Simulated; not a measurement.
# Si: a test of stability by relaxation, part 2 of 2

The task, for Si: relax the cell and disturb the structure and relax it again.

DFT LDA, scalar-relativistic, plane waves, PAW.

### Step 7. Relaxation of the disturbed structure

The input, input.yaml:

```yaml
crystal:
  lattice:
    - [-2.4125684145, 2.4037286754, 1.3162233227]
    - [2.4190973702, -2.3997735802, 1.3209211]
    - [2.403464424, 2.3906695897, -1.3090045335]
  atoms:
    - { symbol: Si, position: [0.3125393867, 0.7378950253, 0.4625121756] }
    - { symbol: Si, position: [0.4374606133, 0.5121049747, 0.0374878244] }
basis:
  ecutwfc: 420
kpoints:
  mp_grid: { grid: [14, 14, 14] }
hamiltonian:
  xc: lda
scf:
  occupations: { method: gaussian, width: 0.15 }
output:
  forces: true
  stress: true
  eigenvalues: true
relax:
  adjacent_minimum: "off"
  f_tol: 0.01
  max_steps: 80
  cell: { stress_tol: 0.1 }
```

Run with:

```
> dft run input.yaml --threads 1 --pin off --max-ram 2560MiB --backend cpu --events-out ev --progress --plain --runs-dir out
```

Log:

```text
Warning: RAYON_NUM_THREADS=1 ignored (pool sized by the plan → 1); use --threads N
Engine: dft, x86_64-unknown-linux-gnu
Pseudopotentials: kind: paw
Pseudopotential: Si, paw, valence charge 4, recommended cutoff 420 eV (normal), Si.paw
Functional definition: SPW92
  exchange = slater_x
  correlation = pw_c
Crystal: 2 atoms, lattice volume = 30.487 Å³
Basis set: ecut = 420 eV, 597 PW (Γ)
Bands: 8, of which v1, the nominal top of the filled ones, is band 4 counted from 1 (3 counted from 0)
Symmetry: 2 space group operations
Space group: P-1 (ITA 2), of the structure as read, at distance tolerance 3.1e-5 Å
k-points: 1376 of 2744
Non-local potential: Si, projectors of the file, l = 0: 2, l = 1: 2, l = 2: 2
PAW form: soft (Blöchl's): semilocal exchange-correlation on the pseudo side does not see the compensation charge
PAW frozen core: Si, regenerated for the run's functional, and the local potential with it (the file was generated under x = pbe(κ = 0.804, μ = 0.2195149727645171), c = pbe(β = 0.06672455060314922))
PAW one-centre angular grid: Si, 110 points (default); XC on 64 Gauss nodes
Initial density: superposition of atomic densities (neutral atoms: chi_scale 0, normalization atom), corrected by the library's trained network
Initial wavefunctions: pseudopotential atomic-orbital guess
Functional: x = slater, c = lda
SCF iter   1: F=—  HF=-1215.122998 eV  |F-HF|=—  |Δ(HF+E_count)|=         —  Δρ=5.26e-3  dr2=7.20e-3  ethr=1.77e-3  ⟨swp⟩=5.2  Hψ=91202  notcnv=0
preconditioner: auto → none  [metal: Δε(μ)=0.001 eV  Ē_g=10.118 eV  σ=0.150 eV  W_gap=0.00  n_scr=4 (ndim 8)  ℏωp=19.0 eV  f_vac=0.000  D(μ)=0.82/eV (n_scr^D=4)  sad-step TF]
SCF iter   2: F=—  HF=-1215.121277 eV  |F-HF|=—  |Δ(HF+E_count)|=   1.72e-3  Δρ=3.00e-3  dr2=2.48e-3  ethr=9.00e-5  ⟨swp⟩=1.0  Hψ=22018  notcnv=0
SCF iter   3: F=—  HF=-1215.120371 eV  |F-HF|=—  |Δ(HF+E_count)|=   9.06e-4  Δρ=6.61e-4  dr2=2.40e-4  ethr=3.10e-5  ⟨swp⟩=2.2  Hψ=16541  notcnv=0
SCF iter   4: F=—  HF=-1215.120284 eV  |F-HF|=—  |Δ(HF+E_count)|=   8.80e-5  Δρ=1.69e-4  dr2=8.54e-6  ethr=3.00e-6  ⟨swp⟩=2.0  Hψ=14964  notcnv=0
SCF iter   5: F=—  HF=-1215.120281 eV  |F-HF|=—  |Δ(HF+E_count)|=   3.00e-6  Δρ=5.81e-5  dr2=1.28e-6  ethr=1.07e-7  ⟨swp⟩=2.3  Hψ=16245  notcnv=0
SCF iter   6: F=—  HF=-1215.120280 eV  |F-HF|=—  |Δ(HF+E_count)|=   4.23e-7  Δρ=2.45e-5  dr2=2.43e-7  ethr=1.61e-8  ⟨swp⟩=1.3  Hψ=11960  notcnv=0
SCF iter   7: F=-1215.120280 eV  HF=-1215.120280 eV  |F-HF|=5.30e-9  |Δ(HF+E_count)|=   9.10e-8  Δρ=3.72e-6  dr2=7.00e-9  ethr=1.25e-9  ⟨swp⟩=4.4  Hψ=36367  notcnv=0
SCF 1 converged in 7 iterations: F = -1215.120280 eV  dr2 = 7.00e-9
relax step   1: F+E_penalty+E_count = -1215.12027999 eV  Δ(F+E_penalty+E_count) = +0.000e0 eV  max|allowed force component| = 8.663e0 eV/Å  Δτ_max = 0.0000 Å  P = +21.612 GPa  Ω = 30.487 Å³  (7 SCF iters, dr2 threshold 1.00e-7 eV, accepted)
Crystal: 2 atoms, lattice volume = 28.609 Å³
Basis set: ecut = 420 eV, 553 PW (Γ)
Initial density: handed on by an earlier stage of this run
Initial wavefunctions: those handed on with the density
iter 1 solved again at ethr=2.13e-3 eV; its pass at ethr=3.10e-3 eV (dr2=1.71e-1 eV) is discarded
SCF iter   1: F=—  HF=-1216.748910 eV  |F-HF|=—  |Δ(HF+E_count)|=         —  Δρ=2.25e-2  dr2=1.71e-1  ethr=2.13e-3  ⟨swp⟩=1.0  Hψ=107781  notcnv=0
preconditioner: auto → none  [metal: Δε(μ)=0.000 eV  Ē_g=10.446 eV  σ=0.150 eV  W_gap=0.00  n_scr=4 (ndim 8)  ℏωp=19.6 eV  f_vac=0.000  D(μ)=0.63/eV (n_scr^D=4)]
SCF iter   2: F=—  HF=-1216.689228 eV  |F-HF|=—  |Δ(HF+E_count)|=   5.97e-2  Δρ=7.27e-3  dr2=8.13e-3  ethr=2.13e-3  ⟨swp⟩=2.9  Hψ=20958  notcnv=0  defer=2
SCF iter   3: F=—  HF=-1216.687371 eV  |F-HF|=—  |Δ(HF+E_count)|=   1.86e-3  Δρ=2.76e-3  dr2=1.02e-3  ethr=1.02e-4  ⟨swp⟩=1.0  Hψ=12863  notcnv=0  defer=2
SCF iter   4: F=—  HF=-1216.687190 eV  |F-HF|=—  |Δ(HF+E_count)|=   1.81e-4  Δρ=2.31e-4  dr2=6.58e-6  ethr=1.28e-5  ⟨swp⟩=1.1  Hψ=11210  notcnv=0  defer=2
SCF iter   5: F=—  HF=-1216.687193 eV  |F-HF|=—  |Δ(HF+E_count)|=   2.64e-6  Δρ=2.94e-5  dr2=2.47e-7  ethr=8.22e-8  ⟨swp⟩=2.5  Hψ=16636  notcnv=0  defer=2
SCF iter   6: F=-1216.687193 eV  HF=-1216.687193 eV  |F-HF|=4.26e-9  |Δ(HF+E_count)|=   5.55e-8  Δρ=7.96e-6  dr2=1.33e-8  ethr=2.50e-9  ⟨swp⟩=4.9  Hψ=52659  notcnv=0
SCF 2 converged in 6 iterations: F = -1216.687193 eV  dr2 = 1.33e-8
relax step   2: F+E_penalty+E_count = -1216.68719259 eV  Δ(F+E_penalty+E_count) = -1.567e0 eV  max|allowed force component| = 1.895e0 eV/Å  Δτ_max = 0.1967 Å  P = +7.825 GPa  Ω = 28.609 Å³  energy of the carried Pulay correction = +6.026e-4 eV  (6 SCF iters, dr2 threshold 2.00e-7 eV, accepted)
Crystal: 2 atoms, lattice volume = 28.614 Å³
Basis set: ecut = 420 eV, 555 PW (Γ)
iter 1 solved again at ethr=3.67e-4 eV; its pass at ethr=3.10e-3 eV (dr2=2.94e-2 eV) is discarded
SCF iter   1: F=—  HF=-1216.826568 eV  |F-HF|=—  |Δ(HF+E_count)|=         —  Δρ=8.35e-3  dr2=2.91e-2  ethr=3.67e-4  ⟨swp⟩=1.0  Hψ=103097  notcnv=0
preconditioner: auto → none  [metal: Δε(μ)=0.005 eV  Ē_g=10.457 eV  σ=0.150 eV  W_gap=0.02  n_scr=4 (ndim 8)  ℏωp=19.6 eV  f_vac=0.000  D(μ)=0.74/eV (n_scr^D=4)]
SCF iter   2: F=—  HF=-1216.816461 eV  |F-HF|=—  |Δ(HF+E_count)|=   1.01e-2  Δρ=2.17e-3  dr2=8.11e-4  ethr=3.64e-4  ⟨swp⟩=2.2  Hψ=15507  notcnv=0
SCF iter   3: F=—  HF=-1216.816321 eV  |F-HF|=—  |Δ(HF+E_count)|=   1.41e-4  Δρ=9.81e-4  dr2=1.45e-4  ethr=1.01e-5  ⟨swp⟩=1.1  Hψ=11219  notcnv=0
SCF iter   4: F=—  HF=-1216.816300 eV  |F-HF|=—  |Δ(HF+E_count)|=   2.04e-5  Δρ=6.88e-5  dr2=1.06e-6  ethr=1.81e-6  ⟨swp⟩=1.0  Hψ=11008  notcnv=0
SCF iter   5: F=-1216.816300 eV  HF=-1216.816300 eV  |F-HF|=6.11e-8  |Δ(HF+E_count)|=   1.21e-8  Δρ=1.63e-5  dr2=1.00e-7  ethr=2.50e-9  ⟨swp⟩=5.9  Hψ=59485  notcnv=0
SCF 3 converged in 5 iterations: F = -1216.816300 eV  dr2 = 1.00e-7
relax step   3: F+E_penalty+E_count = -1216.81630011 eV  Δ(F+E_penalty+E_count) = -1.291e-1 eV  max|allowed force component| = 8.632e-1 eV/Å  Δτ_max = 0.0506 Å  P = +5.385 GPa  Ω = 28.614 Å³  energy of the carried Pulay correction = +6.008e-4 eV  (5 SCF iters, dr2 threshold 2.00e-7 eV, accepted)
[... from here on, the SCF cycles and remarks between the steps are left out ...]
relax step   4: F+E_penalty+E_count = -1216.87056445 eV  Δ(F+E_penalty+E_count) = -5.426e-2 eV  max|allowed force component| = 2.342e-1 eV/Å  Δτ_max = 0.2000 Å  P = +2.472 GPa  Ω = 28.954 Å³  energy of the carried Pulay correction = +4.889e-4 eV  (6 SCF iters, dr2 threshold 2.00e-7 eV, accepted)
relax step   5: F+E_penalty+E_count = -1216.88204343 eV  Δ(F+E_penalty+E_count) = -1.148e-2 eV  max|allowed force component| = 8.768e-3 eV/Å  Δτ_max = 0.0718 Å  P = +1.207 GPa  Ω = 29.302 Å³  energy of the carried Pulay correction = +3.758e-4 eV  (5 SCF iters, dr2 threshold 2.00e-7 eV, accepted)
relax step   6: F+E_penalty+E_count = -1216.88340120 eV  Δ(F+E_penalty+E_count) = -1.358e-3 eV  max|allowed force component| = 4.489e-3 eV/Å  Δτ_max = 0.0088 Å  P = +0.002 GPa  Ω = 29.614 Å³  energy of the carried Pulay correction = +2.751e-4 eV  (4 SCF iters, dr2 threshold 2.00e-7 eV, accepted)
relax step   7: F+E_penalty+E_count = -1216.88352505 eV  Δ(F+E_penalty+E_count) = -1.239e-4 eV  max|allowed force component| = 2.153e-3 eV/Å  Δτ_max = 0.0092 Å  P = -0.022 GPa  Ω = 29.632 Å³  energy of the carried Pulay correction = +2.696e-4 eV  (4 SCF iters, dr2 threshold 7.60e-8 eV, accepted)
relax step   8: F+E_penalty+E_count = -1216.88358853 eV  Δ(F+E_penalty+E_count) = -6.348e-5 eV  max|allowed force component| = 3.379e-3 eV/Å  Δτ_max = 0.0143 Å  P = +0.003 GPa  Ω = 29.638 Å³  energy of the carried Pulay correction = +2.677e-4 eV  (6 SCF iters, accepted)
relax step   9: F+E_penalty+E_count = -1216.88359835 eV  Δ(F+E_penalty+E_count) = -9.817e-6 eV  max|allowed force component| = 2.929e-3 eV/Å  Δτ_max = 0.0064 Å  P = -0.007 GPa  Ω = 29.642 Å³  energy of the carried Pulay correction = +2.664e-4 eV  (4 SCF iters, dr2 threshold 2.91e-8 eV, accepted)
relax step  10: F+E_penalty+E_count = -1216.88361357 eV  Δ(F+E_penalty+E_count) = -1.522e-5 eV  max|allowed force component| = 1.764e-3 eV/Å  Δτ_max = 0.0039 Å  P = -0.006 GPa  Ω = 29.642 Å³  energy of the carried Pulay correction = +2.664e-4 eV  (4 SCF iters, dr2 threshold 2.91e-8 eV, accepted)
Initial wavefunctions: pseudopotential atomic-orbital guess (no wavefunctions were taken with the density)
iter 1 solved again at ethr=1.66e-8 eV; its pass at ethr=3.10e-3 eV (dr2=1.33e-6 eV) is discarded
SCF iter   1: F=—  HF=-1216.883432 eV  |F-HF|=—  |Δ(HF+E_count)|=         —  Δρ=2.12e-5  dr2=1.14e-8  ethr=1.66e-8  ⟨swp⟩=3.1  Hψ=121449  notcnv=0
SCF iter   2: F=—  HF=-1216.883432 eV  |F-HF|=—  |Δ(HF+E_count)|=   3.95e-8  Δρ=1.07e-5  dr2=2.76e-9  ethr=1.43e-10  ⟨swp⟩=1.1  Hψ=11327  notcnv=0
SCF iter   3: F=—  HF=-1216.883432 eV  |F-HF|=—  |Δ(HF+E_count)|=   1.36e-8  Δρ=5.21e-7  dr2=1.01e-10  ethr=3.45e-11  ⟨swp⟩=2.0  Hψ=15800  notcnv=0
SCF iter   4: F=-1216.883432 eV  HF=-1216.883432 eV  |F-HF|=2.27e-13  |Δ(HF+E_count)|=  2.07e-11  Δρ=4.27e-8  dr2=2.80e-13  ethr=1.00e-12  ⟨swp⟩=4.1  Hψ=34763  notcnv=0
SCF 11 converged in 4 iterations: F = -1216.883432 eV  dr2 = 2.80e-13
relax step  11: F+E_penalty+E_count = -1216.88343200 eV  Δ(F+E_penalty+E_count) = +1.816e-4 eV  max|allowed force component| = 1.788e-3 eV/Å  Δτ_max = 0.0000 Å  P = -0.026 GPa  Ω = 29.642 Å³  stress off target by 6.02e-2 GPa  SCF on the basis re-selected at this cell (its energy is not comparable with the rows above)  (4 SCF iters)
basis re-selected at this cell: Δ(F+E_penalty+E_count) = +1.816e-4 eV, ΔP = -0.020 GPa vs the last step (what re-selecting the basis moved, of the pressure what is left beyond the Pulay correction that the steps carried, after the strain that the cell walked since its last selection, with what the two solves' SCF thresholds leave and, on support functions, any second-order correction that the steps lacked; it is no measure of the basis error at this ecutwfc). This SCF's stress stands 6.02e-2 GPa from its target on what of the cell is left free (relax.cell.stress_tol is 1.00e-1 GPa) and its largest allowed force component is 1.79e-3 eV/Å (relax.f_tol is 1.00e-2 eV/Å): within both
SCF converged after 4 iterations
Free energy (F): -1216.883432 eV
Harris-Foulkes:  -1216.883432 eV  (|F-HF|=2.27e-13)
Internal energy: -1216.874384 eV  (E = F + TS)
E sigma→0 (E₀):  -1216.878908 eV
Entropy (-TS):   -0.009048 eV (-4.524 meV/atom)
Fermi energy:    9.856181 eV
--- Per-component energies (eV) ---
  E_band       = 34.671994
  E_kinetic    = 83.436858
  E_local      = -4.975505  (includes V_loc(G=0)·N_el)
  E_nonlocal   = 53.407091
  E_hartree    = 2.358923
  E_xc         = -111.534663
  E_vxc        = -96.726878  (∫ρ·V_xc dr)
  E_paw        = -971.661755  (= ΣΔE_a)
  E_vpaw       = -5.187428  (= ΣTr[D̂ρ^β])
  E_aug_tail   = 0.000012  (compensation charges beyond the density's cutoff)
  E_ewald      = -268.074006
  E_core_change = 0.168661  (= ΣΔE_core)
  E_smearing   = -0.009048  (= −TS)
  E_closure    = 0.000000  (closes the sum)
  Σ components = -1216.883432   (vs F -1216.883432, Δ=0.00e0)
--- Forces (eV/Å), atoms counted from 1 ---
  atom   1  Si    -0.00030814     0.00178755    -0.00015604
  atom   2  Si     0.00030814    -0.00178755     0.00015604
  max |Σ_I F_I| component: 0.00e0 eV/Å
--- Stress (GPa, compression-positive) ---
       -0.009456       0.014823      -0.011349
        0.014823      -0.032111      -0.026457
       -0.011349      -0.026457      -0.035131
  P = ⅓ Tr σ = -0.0256 GPa (-0.256 kbar)
--- Band table (eV; the first three rows and the last of 1376) ---
  k-point 0: bands = ["-4.0927", "7.3305", "7.3574", "7.9204", "11.3670", "17.4622", "18.8407", "18.9141"]
  k-point 1: bands = ["-4.0277", "6.2639", "7.4009", "8.7244", "11.8083", "16.6843", "18.4317", "19.0762"]
  k-point 2: bands = ["-3.8329", "4.8800", "7.5765", "9.3860", "13.0165", "15.4657", "17.5049", "18.8840"]
  k-point 1375: bands = ["1.4786", "1.5259", "2.9473", "2.9583", "15.5976", "15.6313", "22.9598", "22.9930"]
--- Relaxed structure (10 steps of the walk, 10 accepted, 1 SCFs on fresh bases) ---
  F+E_penalty+E_count = -1216.88343200 eV   max|allowed force component| = 1.788e-3 eV/Å   (the final SCF, on the basis selected at the relaxed cell)
  cell:  # Å, volume = 29.6417 Å³
    - [-2.3704277458572434, 2.3766987710907967, 1.3159780517731203]
    - [2.370628702568866, -2.3761220103501, 1.3153734959011507]
    - [2.3700463543663934, 2.3757180940234197, -1.3148538083485466]
  atoms:
    - { symbol: Si, position: [0.248097302297074, 0.7481507212946894, 0.499966903816127] }
    - { symbol: Si, position: [0.5019026977029261, 0.5018492787053109, 3.3096183873183114e-5] }
```

It took 11 min on 1 thread of Intel Xeon at 2.50GHz (Skylake/Cascade Lake), shared host; peak memory 0.74 GiB.

Step by step:

| step | energy from step 1 (eV/cell) | largest force component (eV/Å) | pressure (GPa) | volume (Å³) |
| --- | --- | --- | --- | --- |
| 1 | 0.0000 | 8.6628 | 21.61 | 30.49 |
| 2 | -1.5669 | 1.8951 | 7.83 | 28.61 |
| 3 | -1.6960 | 0.8632 | 5.38 | 28.61 |
| 4 | -1.7503 | 0.2342 | 2.47 | 28.95 |
| 5 | -1.7618 | 0.0088 | 1.21 | 29.30 |
| 6 | -1.7631 | 0.0045 | 0.00 | 29.61 |
| 7 | -1.7632 | 0.0022 | -0.02 | 29.63 |
| 8 | -1.7633 | 0.0034 | 0.00 | 29.64 |
| 9 | -1.7633 | 0.0029 | -0.01 | 29.64 |
| 10 | -1.7633 | 0.0018 | -0.01 | 29.64 |
| 11 | -1.7632 | 0.0018 | -0.03 | 29.64 |

Step 1 is the start. Step 11 repeats the geometry before it on a plane-wave basis chosen anew for that cell, so its energy need not be comparable with the rows above.

|  | before | after | change |
| --- | --- | --- | --- |
| a (Å) | 3.651 | 3.605 | -1.3 % |
| b (Å) | 3.655 | 3.605 | -1.4 % |
| c (Å) | 3.634 | 3.604 | -0.8 % |
| α (°) | 97.15 | 97.77 | +0.6 % |
| β (°) | 97.69 | 97.53 | -0.2 % |
| γ (°) | 137.68 | 137.19 | -0.4 % |
| volume (Å³/atom) | 15.24 | 14.82 | -2.8 % |
| shortest distance (Å) | 1.924 | 2.463 | +28.0 % |
| space group (0.01 Å) | P-1 | Imma | changed |

### Step 8. Results

This closing draws on all 2 parts. 

| quantity | value |
| --- | --- |
| relaxed cell (conventional) | a = 4.765 Å, b = 4.765 Å, c = 2.611 Å, α = 90.00°, β = 90.00°, γ = 90.00° |
| space group (0.01 Å) | I4_1/amd (No. 141) |
| volume | 14.82 Å³/atom |
| cost of the disturbance | 881.2 meV/atom |
| end of the relaxation, from the reference | -0.4 meV/atom |
| final space group | I4_1/amd (tolerance 0.05 Å; reference I4_1/amd) |
| volume change | +0.02 % |

In words: Relaxation lowered the volume by 0.9 %. It comes back to the reference (within 1.5 meV/atom), so the structure resists this disturbance.
